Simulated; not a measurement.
# RbCl: response to strain, part 2 of 2

Aim: deform RbCl (equal xx and yy strain of +1 %) and compute stress, forces and field gradients with LAPW, PAW and all-electron datasets made for the crystal.

DFT LDA; a database cell (COD). «Crystal datasets» are all-electron PAW datasets made for this crystal. Earlier steps stand in the parts before.

### 5 All-electron PAW on datasets made for the crystal

The input, input.yaml:

```yaml
crystal:
  lattice:
    - [3.77942, 0.0, 0.0]
    - [0.0, 3.77942, 0.0]
    - [0.0, 0.0, 3.742]
  atoms:
    - { symbol: Rb, position: [0.0, 0.0, 0.0] }
    - { symbol: Cl, position: [0.5, 0.5, 0.5] }
kpoints:
  mp_grid: { grid: [7, 7, 7] }
scf:
  occupations: { method: fermi_dirac, width: 0.02 }
hamiltonian:
  xc: lda
  pseudopotentials: { kind: all_electron, datasets: crystal }
output:
  forces: true
  stress: true
  eigenvalues: true
  efg: { contact_densities: true }
```

The run is started by

```bash
$ dft run input.yaml --threads 1 --pin off --max-ram 3072MiB --backend cpu --events-out ev --progress --plain --runs-dir out
```

Output:

```text
hamiltonian.pseudopotentials.datasets: crystal makes datasets for this crystal and solves the spheres of its atoms anew in each pass: cutoff 240.0 eV, the density's 960.0 eV; for an error of 0.50 meV an atom under PBE, 1.0 meV for the cell; an energy difference from a run of another recipe may be off by several times the error for the cell, under r2SCAN by more, where some 0.1 meV an atom stays at smaller errors; Cl in spheres of 1.376 Å, 7 of its electrons in bands; Rb in spheres of 1.376 Å, 9 of its electrons in bands
Rb: output.efg is read without spin–orbit coupling, which moves field gradients at and beside such atoms by some per cent and up to a factor of two; PAW files take it under magnetization.noncollinear and magnetization.spin_orbit
Engine: dft
Pseudopotentials: kind: all_electron
Pseudopotential: Rb, paw, valence charge 9, recommended cutoff 240 eV (normal), Koelling and Harmon's equation, gaussian nucleus
Pseudopotential: Cl, paw, valence charge 7, recommended cutoff 240 eV (normal), Koelling and Harmon's equation, gaussian nucleus
Functional definition: SPW92
  exchange = slater_x
  correlation = pw_c
Crystal: 2 atoms, lattice volume = 53.451 Å³
Basis set: ecut = 240 eV, 461 PW (Γ)
Bands: 12, of which v1, the nominal top of the filled ones, is band 8 counted from 1 (7 counted from 0)
Symmetry: 16 space group operations
Space group: P4/mmm (ITA 123), of the structure as read, at distance tolerance 3.8e-5 Å
k-points: 40 of 343
Non-local potential: Rb, projectors of the file, l = 0: 2, l = 1: 2, l = 2: 2
Non-local potential: Cl, projectors of the file, l = 0: 1, l = 1: 1
PAW form: soft (Blöchl's): semilocal exchange-correlation on the pseudo side does not see the compensation charge
PAW one-centre angular grid: Rb, 110 points (default); XC on its mesh's 1897 points in the sphere
PAW one-centre angular grid: Cl, 110 points (default); XC on its mesh's 1981 points in the sphere
Initial density: superposition of atomic densities (neutral atoms: chi_scale 0, normalization atom)
Initial wavefunctions: pseudopotential atomic-orbital guess
Functional: x = slater, c = lda
iter 1 solved again at ethr=5.39e-3 eV; its pass at ethr=1.00e-1 eV (dr2=8.62e-1 eV) is discarded
SCF iter   1: F=—  HF=-93553.115016 eV  |F-HF|=—  |Δ(HF+E_count)|=         —  Δρ=2.53e-2  dr2=8.77e-1  ethr=5.39e-3  ⟨swp⟩=3.8  Hψ=2712  notcnv=0
preconditioner: auto → none  [insulator: Δε(μ)=6.090 eV  Ē_g=14.373 eV  σ=0.020 eV  W_gap=1.00  n_scr=6 (ndim 8)  ℏωp=19.0 eV  f_vac=0.000  D(μ)=0.00/eV (n_scr^D=0)  ε∞_Penn≈2.7]
iter 2 solved again at ethr=3.97e-4 eV; its pass at ethr=5.39e-3 eV (dr2=6.34e-2 eV) is discarded
SCF iter   2: F=—  HF=-93552.782134 eV  |F-HF|=—  |Δ(HF+E_count)|=   3.33e-1  Δρ=1.23e-2  dr2=6.43e-2  ethr=3.97e-4  ⟨swp⟩=2.7  Hψ=2450  notcnv=0  defer=8
SCF iter   3: F=—  HF=-93552.765347 eV  |F-HF|=—  |Δ(HF+E_count)|=   1.68e-2  Δρ=4.12e-3  dr2=8.74e-3  ethr=3.97e-4  ⟨swp⟩=3.1  Hψ=1052  notcnv=0  defer=6
SCF iter   4: F=—  HF=-93552.761697 eV  |F-HF|=—  |Δ(HF+E_count)|=   3.65e-3  Δρ=5.19e-4  dr2=1.46e-4  ethr=5.46e-5  ⟨swp⟩=3.4  Hψ=1079  notcnv=0  defer=9
SCF iter   5: F=—  HF=-93552.761900 eV  |F-HF|=—  |Δ(HF+E_count)|=   2.03e-4  Δρ=1.57e-4  dr2=3.98e-6  ethr=9.14e-7  ⟨swp⟩=3.1  Hψ=1126  notcnv=0  defer=11
SCF iter   6: F=—  HF=-93552.761896 eV  |F-HF|=—  |Δ(HF+E_count)|=   3.52e-6  Δρ=4.94e-5  dr2=5.15e-7  ethr=2.49e-8  ⟨swp⟩=2.4  Hψ=838  notcnv=0  defer=7
SCF iter   7: F=-93552.761896 eV  HF=-93552.761896 eV  |F-HF|=5.57e-9  |Δ(HF+E_count)|=   2.21e-7  Δρ=3.12e-6  dr2=3.32e-9  ethr=3.22e-9  ⟨swp⟩=3.2  Hψ=963  notcnv=0  defer=7
SCF 1 converged in 7 iterations: F = -93552.761897 eV  dr2 = 3.32e-9
  Residual-converged pass: ⟨swp⟩=3.3  Hψ=1001  notcnv=0  max |occ|·‖R‖ = 5.0e-6 eV (tolerance 5.3e-6 eV)  dr2=3.52e-9  dr2_onsite=1.24e-8  max |Δocc| = 0.0e0
SCF converged after 7 iterations
Free energy (F): -93552.761897 eV
Harris-Foulkes:  -93552.761897 eV  (|F-HF|=5.57e-9)
Internal energy: -93552.761897 eV  (E = F + TS)
E sigma→0 (E₀):  -93552.761897 eV
Past the cutoff: the bands carry plane waves up to 1.75 times it, of which those up to 1.5 times it add -0.000103 eV an atom, each by itself; the spheres take 0.000045 eV an atom off the energy for waves past 1.75 times it
By the cutoff:   a pressure is off by up to 0.004 GPa (1.2 times the spheres' own share and the shells' term, over an atom's volume, and 0.004 GPa: a bound that held against runs at twice the plane waves)
Past the cutoffs: a stress includes 0.0004 GPa for waves and charges beyond them, in addition to the slope of what the spheres take
In the spheres:  the bands' charges fall short by 4.6e-6 e at most (sound up to 1e-3)
Fermi energy:    7.401143 eV
--- Per-component energies (eV) ---
  The terms above E_closure are by the made datasets' own strengths, without shells solved beside the bands.
--- Forces (eV/Å), atoms counted from 1 ---
  atom   1  Rb    -0.00000000     0.00000000     0.00000000
  atom   2  Cl     0.00000000     0.00000000     0.00000000
  max |Σ_I F_I| component: 6.31e-30 eV/Å
--- Stress (GPa, compression-positive) ---
        0.272657       0.000000       0.000000
        0.000000       0.272657       0.000000
        0.000000       0.000000       0.660966
  P = ⅓ Tr σ = 0.4021 GPa (4.021 kbar)
--- PAW observables at the nuclei: V_zz in 10²¹ V/m², potentials from the cell's mean, atoms counted from 1 ---
  atom   1  Rb V_zz =    +0.339184   η = 0.0000   by run symmetry: allowed
            electrostatic potential = -5302.048997 V   contact ρ = 360389.389403 e/Å³
  atom   2  Cl V_zz =    -0.225794   η = 0.0000   by run symmetry: allowed
            electrostatic potential = -1773.120970 V   contact ρ = 23928.628077 e/Å³
--- Band table (eV; the first three rows and the last of 40) ---
  k-point 0: bands = ["-19.4983", "-7.7467", "-3.3630", "-3.3630", "-3.3386", "4.7084", "4.7084", "4.7578", "9.9727", "10.5546"]
  k-point 1: bands = ["-19.4854", "-7.7582", "-3.4072", "-3.3398", "-3.3398", "4.3022", "4.6712", "4.6712", "10.5476", "10.7428"]
  k-point 2: bands = ["-19.4560", "-7.7901", "-3.5363", "-3.2866", "-3.2866", "3.4820", "4.5841", "4.5841", "11.2831", "11.8360"]
  k-point 39: bands = ["-19.3301", "-7.3301", "-3.8463", "-3.8112", "-3.8017", "3.2663", "3.2774", "3.3845", "13.7881", "14.3407"]
```

It took 3.7 s on 1 thread of Arm Neoverse V1, shared host; peak memory 0.35 GiB.

Read from it: pressure 0.40 GPa; gap on the k mesh 5.18 eV (an odd mesh misses the zone boundary); Vzz Rb1 0.34 (η = 0.00), Cl2 -0.23 (η = 0.00) (10²¹ V/m²).

### 6 Side by side

Stress (GPa, compression positive):

```tsv
method	xx	yy	zz	yz	xz	xy
LAPW	0.27	0.27	0.66	0.00	0.00	0.00
PAW	0.27	0.27	0.66	0.00	0.00	0.00
crystal datasets	0.27	0.27	0.66	0.00	0.00	0.00
```

```
          method  pressure (GPa)  gap on the k mesh (eV)  Vzz Rb1 (10²¹ V/m²)  Vzz Cl2 (10²¹ V/m²)  SCF cycles, all passes
            LAPW            0.40                    5.18                    –                    –                       8
             PAW            0.40                    5.17                 0.34                -0.23                       6
crystal datasets            0.40                    5.18                 0.34                -0.23                       7
```

### 7 What came out

This closing draws on all 2 parts.

```
                                 quantity                                           value
                                 pressure  LAPW 0.40, PAW 0.40, crystal datasets 0.40 GPa
largest shear or deviatoric stress (LAPW)                                        0.26 GPa
```

In words: The largest part of the stress beyond the pressure is 0.26 GPa in size, in the zz component; the atoms are carried along and not relaxed. No run of the undeformed cell stands beside it, so the pressure holds what the given cell had before the change. PAW: stress within 0.01 GPa of LAPW. Crystal datasets: stress within 0.01 GPa of LAPW.
